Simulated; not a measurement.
Geometry optimisation, DFT r2SCAN, scalar-relativistic, plane waves, PAW.

Input:

```yaml
crystal:
  lattice:
    - [7.200337, 0.0, 0.0]
    - [0.0, 5.225156, 0.0]
    - [0.0, 0.0, 18.400253]
  atoms:
    - { symbol: Zr, position: [0.0, 0.0, 0.0543471] }
    - { symbol: Zr, position: [0.25, 0.5, 0.1521764] }
    - { symbol: O, position: [0.25, 0.3017749, 0.0543471] }
    - { symbol: O, position: [0.25, 0.8017749, 0.0543471] }
    - { symbol: O, position: [0.0, 0.6982251, 0.1521764] }
    - { symbol: O, position: [0.0, 0.1982251, 0.1521764] }
    - { symbol: Zr, position: [0.0, 0.0, 0.2500057] }
    - { symbol: Zr, position: [0.25, 0.5, 0.347835] }
    - { symbol: O, position: [0.25, 0.3017749, 0.2500057] }
    - { symbol: O, position: [0.25, 0.8017749, 0.2500057] }
    - { symbol: O, position: [0.0, 0.6982251, 0.347835] }
    - { symbol: O, position: [0.0, 0.1982251, 0.347835] }
    - { symbol: Zr, position: [0.5, 0.0, 0.0543471] }
    - { symbol: Zr, position: [0.75, 0.5, 0.1521764] }
    - { symbol: O, position: [0.75, 0.3017749, 0.0543471] }
    - { symbol: O, position: [0.75, 0.8017749, 0.0543471] }
    - { symbol: O, position: [0.5, 0.6982251, 0.1521764] }
    - { symbol: O, position: [0.5, 0.1982251, 0.1521764] }
    - { symbol: Zr, position: [0.5, 0.0, 0.2500057] }
    - { symbol: Zr, position: [0.75, 0.5, 0.347835] }
    - { symbol: O, position: [0.75, 0.3017749, 0.2500057] }
    - { symbol: O, position: [0.75, 0.8017749, 0.2500057] }
    - { symbol: O, position: [0.5, 0.6982251, 0.347835] }
    - { symbol: O, position: [0.5, 0.1982251, 0.347835] }
    - { symbol: Si, position: [0.8944391, 0.3416698, 0.4891375] }
    - { symbol: H, position: [1.0615149, 0.3626772, 0.5383759] }
    - { symbol: H, position: [0.7273632, 0.3206623, 0.5383759] }
basis:
  ecutwfc: 500.0
kpoints:
  mp_grid: { grid: [2, 2, 1] }
hamiltonian:
  xc: r2scan
  pseudopotentials: { kind: paw, paw: { folder: soft_1 } }
scf:
  occupations: { method: gaussian, width: 0.02 }
  lower_state_search: "off"
relax:
  f_tol: 0.03
  max_steps: 60
  adjacent_minimum: "off"
  constraints: [{ sites: [0, 2, 3, 12, 14, 15] }]
output:
  write_density: true
  write_potential: true
  elf: true
  volumetric_format: npy
```

Run as:

```bash
$ dft run input.yaml --threads 4 --pin off --max-ram 10240MiB --backend cpu --events-out ev --progress --plain --runs-dir out
```

**Question.** Where does it end, and by what steps?

**Answer.** The run converged. Limits of this set-up: coarse k mesh, thin slab, slab without dipole correction, no dispersion correction for a molecule that may bind weakly, a typed lattice constant that wasn't relaxed here. After 24 steps the energy has fallen by 5.245 eV; H27 moved furthest, 2.40 Å. Joined: Zr8–Si25 (3.74 → 3.03 Å), Zr8–H26 (3.83 → 2.37 Å), O12–Si25 (2.81 → 1.70 Å).

| step | energy less start (eV) | largest force component (eV/Å) | accepted |
| --- | --- | --- | --- |
| 0 | 0.0000 | 3.937 | yes |
| 1 | -1.6767 | 1.708 | yes |
| 2 | -2.3693 | 0.929 | yes |
| 3 | -2.7385 | 0.719 | yes |
| 4 | -2.9734 | 0.616 | yes |
| 5 | -3.2125 | 0.482 | yes |
| 6 | -3.4880 | 0.608 | yes |
| 7 | -3.7994 | 0.834 | yes |
| 8 | -4.1041 | 1.042 | yes |
| 9 | -4.3765 | 1.129 | yes |
| 10 | -4.6217 | 1.487 | yes |
| 11 | -4.7974 | 0.587 | yes |
| 12 | -4.9330 | 0.292 | yes |
| 13 | -5.0500 | 0.419 | yes |
| 14 | -5.1420 | 0.351 | yes |
| 15 | -5.1688 | 0.301 | yes |
| 16 | -5.1883 | 0.176 | yes |
| 17 | -5.2088 | 0.144 | yes |
| 18 | -5.2289 | 0.152 | yes |
| 19 | -5.2380 | 0.126 | yes |
| 20 | -5.2416 | 0.118 | yes |
| 21 | -5.2435 | 0.067 | yes |
| 22 | -5.2440 | 0.032 | yes |
| 23 | -5.2424 | 0.113 | no |
| 24 | -5.2446 | 0.024 | yes |

```xyz
27
Lattice="7.2003 0.0000 0.0000 0.0000 5.2252 0.0000 0.0000 0.0000 18.4003" Properties=species:S:1:pos:R:3
Zr 0.000 0.000 1.000
Zr 1.804 2.683 2.563
O 1.800 1.577 1.000
O 1.800 4.189 1.000
O -0.009 3.723 2.661
O -0.026 1.024 2.732
Zr -0.010 0.235 4.705
Zr 1.813 3.012 6.099
O 1.756 1.800 4.474
O 1.845 4.438 4.534
O -0.062 3.905 6.162
O 0.439 1.282 6.510
Zr 3.600 0.000 1.000
Zr 5.400 2.652 2.587
O 5.400 1.577 1.000
O 5.400 4.189 1.000
O 3.605 3.682 2.550
O 3.631 1.042 2.766
Zr 3.562 0.409 4.796
Zr 5.175 3.079 6.175
O 5.506 1.810 4.622
O 5.291 4.490 4.569
O 3.516 4.232 6.462
O 3.548 1.726 6.338
Si 6.972 1.815 7.984
H 8.161 2.786 8.300
H 7.247 0.726 8.988
```

Whether the end is a true minimum wasn't checked by a vibrational analysis.

Time of the run: 9.5 min on 4 threads of Arm Neoverse V1, with other jobs on the host, peak memory 3.4 GiB.
